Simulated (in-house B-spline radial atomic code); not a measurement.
# As⁴⁺: RPA and G0W0 on different mean-field starts

Aim: see how far the highest quasi-particle level and the RPA correlation energy of As⁴⁺ depend on the orbitals that they are built on.

The numbers are computed with an in-house B-spline radial atomic code, version 1 (RPA, second order, AC-SOSEX and G0W0 (contour deformation) on a scalar-relativistic mean field, all electrons; no spin-orbit coupling, Breit or QED terms, no two-electron picture change), except any that are marked as measured or tabulated.

**What was measured.**

From NIST Atomic Spectra Database, ionization energies: ionisation energy of As⁴⁺ 62.77 ± 0.06 eV.

How close the calculation comes is told below.

## Step 1: The atom as given

- element: arsenic (Z = 33)
- charge: +4
- electrons: 29
- configuration: [Ar] 3d10 4s1
- next ion, run as well: [Ar] 3d10
- Hamiltonian: scalar-relativistic (spin-free one-electron X2C), finite nucleus
- starts: Hartree-Fock, LDA (VWN5), PBE, PBE0, r2SCAN, HSE06, B3LYP, SCAN, TPSS, BHandHLYP, CAM-B3LYP, LC-ωPBE, ωB97X, PBEsol, BLYP, r2SCAN0, exchange-only LDA

Outer shells as boxes (Hund's rule):

As4+
```
[Ar] core
3d [↑↓][↑↓][↑↓][↑↓][↑↓]
4s [↑ ]
```

## Step 2: Run with the Hartree-Fock start

Input settings:

```ini
Z = 33
electrons = 29.0
configuration = [Ar] 3d10 4s1
hamiltonian = x2c
method = hf
lmax = 9
rms_radius = 4.0968
spin_polarised = True
box_radius = 11.96
intervals = 68
```

The run is started by

```sh
python run_gw.py task.json out
```

The settings of every run stand in task.json; they run in order.

The program writes no log. Results of the run, from its result record (rounded, main fields):

```text
status: converged
energies [hartree]:
  mean_field: -2255.31309
  exx_total: -2255.31309
  exchange: -81.55487171
  rpa: -2.0289349
  rpa_summed: -2.0029368
  direct_second_order: -2.2845886
  second_order_exchange: 0.67453268
  sosex: 0.6300044
rpa_by_multipole [hartree]: [-0.520751, -0.726051, -0.329409, -0.205949, -0.104421, -0.059204, -0.0297362, -0.0165938, -0.0073546, -0.00275001, -0.000620405, -9.58564e-05]
polarisability [bohr^3: independent particles, RPA]: [3.12566, 2.29315]
gap [hartree]: 0.8230143
levels [hartree]:
  - {"name": "4s up", "occ": 1, "e": -2.271558, "sx": -0.7053539, "vxc": -0.7053539, "sc": -0.053378, "z": 0.9826731, "qp": -2.325402, "tail": -0.0004666744}
  - {"name": "3d down", "occ": 1, "e": -3.911654, "sx": -2.523609, "vxc": -2.523609, "sc": 0.07077467, "z": 0.9636165, "qp": -3.843233, "tail": -0.002354239}
  - {"name": "3d up", "occ": 1, "e": -3.919721, "sx": -2.524488, "vxc": -2.524488, "sc": 0.07031261, "z": 0.9591499, "qp": -3.851746, "tail": -0.002337505}
  - {"name": "4s down", "occ": 0, "e": -1.750308, "sx": -0.1583471, "vxc": -0.1583471, "sc": -0.06769993, "z": 0.9781361, "qp": -1.818435, "tail": -0.0004272247}
ion_energies [hartree]:
  mean_field: -2253.04579
  exx_total: -2253.04579
  exchange: -81.22471676
  rpa: -1.9771879
  rpa_summed: -1.9515028
  direct_second_order: -2.2180616
  second_order_exchange: 0.65224663
  sosex: 0.61092471
```

It took 5.1 s on 1 thread, shared host.

In the record, exx_total is the Hartree-Fock functional on the start's orbitals, rpa_summed the RPA energy up to lmax and rpa the same with the tail beyond it, gap the smallest same-spin excitation energy of the start. For a level, e is the start's value, sx and sc the exchange and correlation self-energies, vxc the start's own term, z the quasi-particle weight, and qp = e + sx − vxc + sc + tail. Deeper levels of weight under 0.85 meet poles of the self-energy and are not shown.

The 4s↑ level moves from -61.81 to -63.28 eV (weight 0.98).

The largest part of the RPA energy comes from multipole 1 (36 % of the sum).

## Step 3: Run with the LDA (VWN5) start

Changes to the settings of step 2:

```diff
@@ -4,3 +4,3 @@
 hamiltonian = x2c
-method = hf
+method = lda,vwn
 lmax = 9
```

Main fields:

```text
status: converged
energies [hartree]:
  mean_field: -2253.411834
  exx_total: -2255.273357
  exchange: -81.34993956
  rpa: -2.220054
  rpa_summed: -2.1937842
  direct_second_order: -2.5807657
  second_order_exchange: 0.7555179
  sosex: 0.6907719
rpa_by_multipole [hartree]: [-0.595395, -0.793229, -0.355502, -0.219611, -0.11008, -0.061596, -0.0305176, -0.0168885, -0.00746111, -0.00278343, -0.000624398, -9.57482e-05]
polarisability [bohr^3: independent particles, RPA]: [5.1064, 3.1574]
gap [hartree]: 0.4600709
levels [hartree]:
  - {"name": "4s up", "occ": 1, "e": -2.137414, "sx": -0.7463927, "vxc": -0.6013096, "sc": -0.06511335, "z": 0.9685066, "qp": -2.348127, "tail": -0.0005168978}
  - {"name": "3d down", "occ": 1, "e": -3.33622, "sx": -2.507855, "vxc": -1.896952, "sc": 0.1245258, "z": 0.9232622, "qp": -3.824865, "tail": -0.002267834}
  - {"name": "3d up", "occ": 1, "e": -3.347047, "sx": -2.50872, "vxc": -1.900358, "sc": 0.1233041, "z": 0.9168776, "qp": -3.83435, "tail": -0.002245666}
  - {"name": "4s down", "occ": 0, "e": -2.071147, "sx": -0.2067448, "vxc": -0.5363631, "sc": -0.09946769, "z": 0.9456613, "qp": -1.841506, "tail": -0.0005099706}
ion_energies [hartree]:
  mean_field: -2251.051847
  exx_total: -2253.010901
  exchange: -81.0237169
  rpa: -2.1501518
  rpa_summed: -2.1242175
  direct_second_order: -2.4816522
  second_order_exchange: 0.71848918
  sosex: 0.66194467
```

Run time: 5.4 s. Hardware: 1 thread, shared host.

Highest level 4s↑: -58.16 eV in the start, -63.90 eV after G0W0, weight 0.97.

## Step 4: Run with the PBE start

Changes to the settings of step 3:

```diff
@@ -4,3 +4,3 @@
 hamiltonian = x2c
-method = lda,vwn
+method = pbe,pbe
 lmax = 9
```

Main fields:

```text
status: converged
energies [hartree]:
  mean_field: -2256.561864
  exx_total: -2255.287362
  exchange: -81.4233908
  rpa: -2.2155213
  rpa_summed: -2.1892125
  direct_second_order: -2.5723272
  second_order_exchange: 0.75377353
  sosex: 0.68967308
rpa_by_multipole [hartree]: [-0.591477, -0.792496, -0.355286, -0.219664, -0.110148, -0.0616885, -0.0305619, -0.0169126, -0.00747044, -0.00278671, -0.000625555, -9.60068e-05]
polarisability [bohr^3: independent particles, RPA]: [5.1722, 3.20615]
gap [hartree]: 0.4578114
levels [hartree]:
  - {"name": "4s up", "occ": 1, "e": -2.122134, "sx": -0.7410527, "vxc": -0.582004, "sc": -0.06421996, "z": 0.9686006, "qp": -2.345914, "tail": -0.0005113808}
  - {"name": "3d down", "occ": 1, "e": -3.322142, "sx": -2.508711, "vxc": -1.889559, "sc": 0.1258033, "z": 0.9210698, "qp": -3.817757, "tail": -0.002266848}
  - {"name": "3d up", "occ": 1, "e": -3.333725, "sx": -2.509193, "vxc": -1.893474, "sc": 0.1245762, "z": 0.9161793, "qp": -3.827117, "tail": -0.002248333}
  - {"name": "4s down", "occ": 0, "e": -2.057584, "sx": -0.204553, "vxc": -0.5213917, "sc": -0.09894823, "z": 0.946562, "qp": -1.840201, "tail": -0.0005078683}
ion_energies [hartree]:
  mean_field: -2254.213545
  exx_total: -2253.023718
  exchange: -81.09511023
  rpa: -2.1462533
  rpa_summed: -2.1202814
  direct_second_order: -2.4745521
  second_order_exchange: 0.71704747
  sosex: 0.66102484
```

It took 5.1 s on 1 thread, shared host.

G0W0 moves 4s↑ down by 6.09 eV, to -63.84 eV.

## Step 5: Run with the PBE0 start

Changes to the settings of step 4:

```diff
@@ -4,3 +4,3 @@
 hamiltonian = x2c
-method = pbe,pbe
+method = pbe0
 lmax = 9
```

Main fields:

```text
status: converged
energies [hartree]:
  mean_field: -2256.605593
  exx_total: -2255.299504
  exchange: -81.46518715
  rpa: -2.1633454
  rpa_summed: -2.1371032
  direct_second_order: -2.488124
  second_order_exchange: 0.73000203
  sosex: 0.67244066
rpa_by_multipole [hartree]: [-0.571265, -0.773779, -0.348209, -0.215999, -0.108646, -0.0610616, -0.0303617, -0.0168383, -0.00744369, -0.00277862, -0.00062453, -9.60404e-05]
polarisability [bohr^3: independent particles, RPA]: [4.37945, 2.88145]
gap [hartree]: 0.552983
levels [hartree]:
  - {"name": "4s up", "occ": 1, "e": -2.165338, "sx": -0.7331334, "vxc": -0.620463, "sc": -0.0614658, "z": 0.9734515, "qp": -2.339975, "tail": -0.0005014863}
  - {"name": "3d down", "occ": 1, "e": -3.481473, "sx": -2.513475, "vxc": -2.06472, "sc": 0.105954, "z": 0.9393927, "qp": -3.826584, "tail": -0.002309533}
  - {"name": "4s down", "occ": 0, "e": -1.98399, "sx": -0.193468, "vxc": -0.4335918, "sc": -0.0894305, "z": 0.9589976, "qp": -1.833788, "tail": -0.0004915698}
ion_energies [hartree]:
  mean_field: -2254.273696
  exx_total: -2253.034481
  exchange: -81.13711163
  rpa: -2.099416
  rpa_summed: -2.0735032
  direct_second_order: -2.4005276
  second_order_exchange: 0.69851038
  sosex: 0.64706563
```

It took 5.3 s on 1 thread, shared host.

G0W0 moves 4s↑ down by 4.75 eV, to -63.67 eV.

## Step 6: Run with the r2SCAN start

Changes to the settings of step 5:

```diff
@@ -4,3 +4,3 @@
 hamiltonian = x2c
-method = pbe0
+method = r2scan
 lmax = 9
```

Main fields:

```text
status: converged
energies [hartree]:
  mean_field: -2256.84375
  exx_total: -2255.298658
  exchange: -81.476482
  rpa: -2.1810891
  rpa_summed: -2.1551694
  direct_second_order: -2.5204482
  second_order_exchange: 0.73944724
  sosex: 0.67857541
rpa_by_multipole [hartree]: [-0.578874, -0.782632, -0.350129, -0.216575, -0.108521, -0.0608287, -0.0301237, -0.0166666, -0.00736309, -0.00274493, -0.000616625, -9.45886e-05]
polarisability [bohr^3: independent particles, RPA]: [4.89642, 3.07186]
gap [hartree]: 0.4828615
levels [hartree]:
  - {"name": "4s up", "occ": 1, "e": -2.13495, "sx": -0.7366772, "vxc": -0.5930976, "sc": -0.06364629, "z": 0.9709427, "qp": -2.342666, "tail": -0.0004899667}
  - {"name": "3d down", "occ": 1, "e": -3.354563, "sx": -2.515125, "vxc": -1.939303, "sc": 0.1172281, "z": 0.9326399, "qp": -3.815419, "tail": -0.002261929}
  - {"name": "3d up", "occ": 1, "e": -3.366781, "sx": -2.511601, "vxc": -1.941531, "sc": 0.1160072, "z": 0.8832478, "qp": -3.822978, "tail": -0.002134403}
  - {"name": "4s down", "occ": 0, "e": -2.002253, "sx": -0.2011112, "vxc": -0.4638262, "sc": -0.09321985, "z": 0.954092, "qp": -1.83325, "tail": -0.0004918997}
ion_energies [hartree]:
  mean_field: -2254.514102
  exx_total: -2253.035197
  exchange: -81.15623212
  rpa: -2.1136181
  rpa_summed: -2.0880083
  direct_second_order: -2.4255408
  second_order_exchange: 0.7040637
  sosex: 0.65082547
```

Run time: 4.3 s. Hardware: 1 thread, shared host.

Highest level 4s↑: -58.09 eV in the start, -63.75 eV after G0W0, weight 0.97.

## Step 7: Run with the HSE06 start

Changes to the settings of step 6:

```diff
@@ -4,3 +4,3 @@
 hamiltonian = x2c
-method = r2scan
+method = hse06
 lmax = 9
```

Main fields:

```text
status: converged
energies [hartree]:
  mean_field: -2256.600092
  exx_total: -2255.299728
  exchange: -81.46003185
  rpa: -2.1671125
  rpa_summed: -2.1408656
  direct_second_order: -2.4946376
  second_order_exchange: 0.73246808
  sosex: 0.67413243
rpa_by_multipole [hartree]: [-0.572268, -0.775622, -0.348701, -0.216262, -0.108745, -0.0611054, -0.0303749, -0.0168433, -0.00744563, -0.00277924, -0.000624604, -9.60496e-05]
polarisability [bohr^3: independent particles, RPA]: [4.58118, 2.96954]
gap [hartree]: 0.5243265
levels [hartree]:
  - {"name": "4s up", "occ": 1, "e": -2.155555, "sx": -0.7339772, "vxc": -0.610925, "sc": -0.0622396, "z": 0.9722434, "qp": -2.34135, "tail": -0.0005027265}
  - {"name": "3d down", "occ": 1, "e": -3.464097, "sx": -2.512158, "vxc": -2.043162, "sc": 0.1082075, "z": 0.9372654, "qp": -3.82719, "tail": -0.002304676}
  - {"name": "3d up", "occ": 1, "e": -3.474553, "sx": -2.512716, "vxc": -2.046022, "sc": 0.1061831, "z": 0.9120855, "qp": -3.8373, "tail": -0.002236354}
  - {"name": "4s down", "occ": 0, "e": -1.999922, "sx": -0.1940232, "vxc": -0.45016, "sc": -0.09115549, "z": 0.9563684, "qp": -1.835433, "tail": -0.0004924645}
ion_energies [hartree]:
  mean_field: -2254.265032
  exx_total: -2253.034958
  exchange: -81.13221598
  rpa: -2.1020244
  rpa_summed: -2.0761069
  direct_second_order: -2.4049494
  second_order_exchange: 0.69966575
  sosex: 0.64790574
```

Run time: 6.2 s. Hardware: 1 thread, shared host.

Highest level 4s↑: -58.66 eV in the start, -63.71 eV after G0W0, weight 0.97.

## Step 8: Run with the B3LYP start

Changes to the settings of step 7:

```diff
@@ -4,3 +4,3 @@
 hamiltonian = x2c
-method = hse06
+method = b3lyp
 lmax = 9
```

Main fields:

```text
status: converged
energies [hartree]:
  mean_field: -2256.906867
  exx_total: -2255.293309
  exchange: -81.44626412
  rpa: -2.1757543
  rpa_summed: -2.1495283
  direct_second_order: -2.5086248
  second_order_exchange: 0.73537697
  sosex: 0.67628349
rpa_by_multipole [hartree]: [-0.577279, -0.777731, -0.349708, -0.216661, -0.108889, -0.0611176, -0.0303686, -0.0168352, -0.00744239, -0.00277758, -0.000623955, -9.58432e-05]
polarisability [bohr^3: independent particles, RPA]: [4.5012, 2.92557]
gap [hartree]: 0.5350245
levels [hartree]:
  - {"name": "4s up", "occ": 1, "e": -2.168159, "sx": -0.7359884, "vxc": -0.6245944, "sc": -0.06251624, "z": 0.9724597, "qp": -2.342575, "tail": -0.0005056643}
  - {"name": "3d down", "occ": 1, "e": -3.454005, "sx": -2.509729, "vxc": -2.028962, "sc": 0.1094075, "z": 0.9367075, "qp": -3.827664, "tail": -0.002299325}
  - {"name": "3d up", "occ": 1, "e": -3.46333, "sx": -2.513315, "vxc": -2.032471, "sc": 0.1074125, "z": 0.8623632, "qp": -3.838873, "tail": -0.002112398}
  - {"name": "4s down", "occ": 0, "e": -2.027088, "sx": -0.1935282, "vxc": -0.4743789, "sc": -0.09165353, "z": 0.9552123, "qp": -1.838381, "tail": -0.0004900255}
ion_energies [hartree]:
  mean_field: -2254.55479
  exx_total: -2253.02842
  exchange: -81.11568896
  rpa: -2.1107274
  rpa_summed: -2.0848373
  direct_second_order: -2.4190842
  second_order_exchange: 0.70291512
  sosex: 0.65027916
```

It took 5.3 s on 1 thread, shared host.

Highest level 4s↑: -59.00 eV in the start, -63.74 eV after G0W0, weight 0.97.

## Step 9: Run with the SCAN start

Changes to the settings of step 8:

```diff
@@ -4,3 +4,3 @@
 hamiltonian = x2c
-method = b3lyp
+method = scan,scan
 lmax = 9
```

Main fields:

```text
status: converged
energies [hartree]:
  mean_field: -2257.037873
  exx_total: -2255.296056
  exchange: -81.47944694
  rpa: -2.1800304
  rpa_summed: -2.1541669
  direct_second_order: -2.5195852
  second_order_exchange: 0.73876503
  sosex: 0.67793389
rpa_by_multipole [hartree]: [-0.579314, -0.782161, -0.349788, -0.216323, -0.10838, -0.0607076, -0.0300627, -0.0166325, -0.00734961, -0.00273969, -0.000615131, -9.42717e-05]
polarisability [bohr^3: independent particles, RPA]: [4.82398, 3.02665]
gap [hartree]: 0.4878285
levels [hartree]:
  - {"name": "4s up", "occ": 1, "e": -2.143031, "sx": -0.7403876, "vxc": -0.6049743, "sc": -0.06411283, "z": 0.9710263, "qp": -2.343052, "tail": -0.0004947022}
  - {"name": "3d down", "occ": 1, "e": -3.353049, "sx": -2.516072, "vxc": -1.941433, "sc": 0.117421, "z": 0.9334487, "qp": -3.812525, "tail": -0.002258115}
  - {"name": "3d up", "occ": 1, "e": -3.365779, "sx": -2.510218, "vxc": -1.942734, "sc": 0.1147847, "z": 0.9314354, "qp": -3.820722, "tail": -0.002243426}
  - {"name": "4s down", "occ": 0, "e": -2.005357, "sx": -0.1998193, "vxc": -0.4666957, "sc": -0.09338272, "z": 0.9541579, "qp": -1.832356, "tail": -0.0004928843}
ion_energies [hartree]:
  mean_field: -2254.701303
  exx_total: -2253.033696
  exchange: -81.1610684
  rpa: -2.1117937
  rpa_summed: -2.0862407
  direct_second_order: -2.4233401
  second_order_exchange: 0.70307683
  sosex: 0.64997113
```

Run time: 4.8 s. Hardware: 1 thread, shared host.

The 4s↑ level moves from -58.31 to -63.76 eV (weight 0.97).

## Step 10: Run with the TPSS start

Changes to the settings of step 9:

```diff
@@ -4,3 +4,3 @@
 hamiltonian = x2c
-method = scan,scan
+method = tpss,tpss
 lmax = 9
```

Main fields:

```text
status: converged
energies [hartree]:
  mean_field: -2256.831965
  exx_total: -2255.293093
  exchange: -81.43206646
  rpa: -2.2054452
  rpa_summed: -2.1792648
  direct_second_order: -2.557407
  second_order_exchange: 0.74986656
  sosex: 0.68660159
rpa_by_multipole [hartree]: [-0.587312, -0.790005, -0.353884, -0.218807, -0.109663, -0.0614141, -0.0304201, -0.0168324, -0.00743584, -0.00277334, -0.000622514, -9.55257e-05]
polarisability [bohr^3: independent particles, RPA]: [5.11953, 3.18217]
gap [hartree]: 0.4620178
levels [hartree]:
  - {"name": "4s up", "occ": 1, "e": -2.115948, "sx": -0.7413691, "vxc": -0.5759626, "sc": -0.06384521, "z": 0.9690037, "qp": -2.34571, "tail": -0.0005095352}
  - {"name": "3d down", "occ": 1, "e": -3.321099, "sx": -2.508302, "vxc": -1.885674, "sc": 0.1253566, "z": 0.921581, "qp": -3.820627, "tail": -0.002257046}
  - {"name": "3d up", "occ": 1, "e": -3.333229, "sx": -2.506818, "vxc": -1.889063, "sc": 0.1237426, "z": 0.916925, "qp": -3.829479, "tail": -0.002237756}
  - {"name": "4s down", "occ": 0, "e": -2.042046, "sx": -0.2007328, "vxc": -0.5001609, "sc": -0.09709995, "z": 0.9485273, "qp": -1.840219, "tail": -0.0005012755}
ion_energies [hartree]:
  mean_field: -2254.501991
  exx_total: -2253.030344
  exchange: -81.10846242
  rpa: -2.1361174
  rpa_summed: -2.1102629
  direct_second_order: -2.4593652
  second_order_exchange: 0.71319213
  sosex: 0.65799519
```

Run time: 4.5 s. Hardware: 1 thread, shared host.

Highest level 4s↑: -57.58 eV in the start, -63.83 eV after G0W0, weight 0.97.

## Step 11: Run with the BHandHLYP start

Changes to the settings of step 10:

```diff
@@ -4,3 +4,3 @@
 hamiltonian = x2c
-method = tpss,tpss
+method = bhandhlyp
 lmax = 9
```

Main fields:

```text
status: converged
energies [hartree]:
  mean_field: -2256.863134
  exx_total: -2255.305377
  exchange: -81.49369071
  rpa: -2.1169973
  rpa_summed: -2.0908546
  direct_second_order: -2.4165534
  second_order_exchange: 0.70999014
  sosex: 0.65737457
rpa_by_multipole [hartree]: [-0.554497, -0.756923, -0.341671, -0.212458, -0.107152, -0.0603822, -0.0301295, -0.0167452, -0.00740994, -0.00276753, -0.00062266, -9.58562e-05]
polarisability [bohr^3: independent particles, RPA]: [3.8206, 2.62578]
gap [hartree]: 0.6468237
levels [hartree]:
  - {"name": "4s up", "occ": 1, "e": -2.213419, "sx": -0.7254857, "vxc": -0.6626423, "sc": -0.05906959, "z": 0.9771461, "qp": -2.335825, "tail": -0.0004925228}
  - {"name": "3d down", "occ": 1, "e": -3.637311, "sx": -2.513934, "vxc": -2.227458, "sc": 0.09116731, "z": 0.950568, "qp": -3.834949, "tail": -0.002328582}
  - {"name": "3d up", "occ": 1, "e": -3.645776, "sx": -2.519105, "vxc": -2.23114, "sc": 0.09319017, "z": 0.9294927, "qp": -3.842824, "tail": -0.002272965}
  - {"name": "4s down", "occ": 0, "e": -1.945269, "sx": -0.1792517, "vxc": -0.3752889, "sc": -0.08174548, "z": 0.9660512, "qp": -1.831444, "tail": -0.0004661982}
ion_energies [hartree]:
  mean_field: -2254.53264
  exx_total: -2253.039024
  exchange: -81.16186882
  rpa: -2.0575874
  rpa_summed: -2.0317747
  direct_second_order: -2.3372426
  second_order_exchange: 0.68233181
  sosex: 0.63452219
```

Wall time 5.7 s (1 thread, shared host).

The 4s↑ level moves from -60.23 to -63.56 eV (weight 0.98).

## Step 12: Run with the CAM-B3LYP start

Changes to the settings of step 11:

```diff
@@ -4,3 +4,3 @@
 hamiltonian = x2c
-method = bhandhlyp
+method = camb3lyp
 lmax = 9
```

Main fields:

```text
status: converged
energies [hartree]:
  mean_field: -2257.001705
  exx_total: -2255.292643
  exchange: -81.4465128
  rpa: -2.1579946
  rpa_summed: -2.1318065
  direct_second_order: -2.479043
  second_order_exchange: 0.72517513
  sosex: 0.66908939
rpa_by_multipole [hartree]: [-0.571699, -0.769889, -0.347437, -0.215471, -0.108412, -0.0608794, -0.0302914, -0.0168035, -0.00743139, -0.00277366, -0.00062314, -9.56906e-05]
polarisability [bohr^3: independent particles, RPA]: [3.7562, 2.57435]
gap [hartree]: 0.6606044
levels [hartree]:
  - {"name": "4s up", "occ": 1, "e": -2.232996, "sx": -0.7357963, "vxc": -0.6889585, "sc": -0.06009732, "z": 0.9767885, "qp": -2.340437, "tail": -0.0005061104}
  - {"name": "3d down", "occ": 1, "e": -3.527742, "sx": -2.509129, "vxc": -2.101049, "sc": 0.1007738, "z": 0.9445589, "qp": -3.837362, "tail": -0.002314621}
  - {"name": "3d up", "occ": 1, "e": -3.53703, "sx": -2.513385, "vxc": -2.104917, "sc": 0.0978656, "z": 0.868024, "qp": -3.849755, "tail": -0.002122834}
  - {"name": "4s down", "occ": 0, "e": -1.963905, "sx": -0.1904548, "vxc": -0.405731, "sc": -0.08457049, "z": 0.9653448, "qp": -1.833686, "tail": -0.0004870801}
ion_energies [hartree]:
  mean_field: -2254.650225
  exx_total: -2253.027609
  exchange: -81.11507556
  rpa: -2.0969312
  rpa_summed: -2.0710788
  direct_second_order: -2.3965482
  second_order_exchange: 0.69726699
  sosex: 0.64611212
```

It took 6.4 s on 1 thread, shared host.

Highest level 4s↑: -60.76 eV in the start, -63.69 eV after G0W0, weight 0.98.

(Part 1 of 2 ends here.)
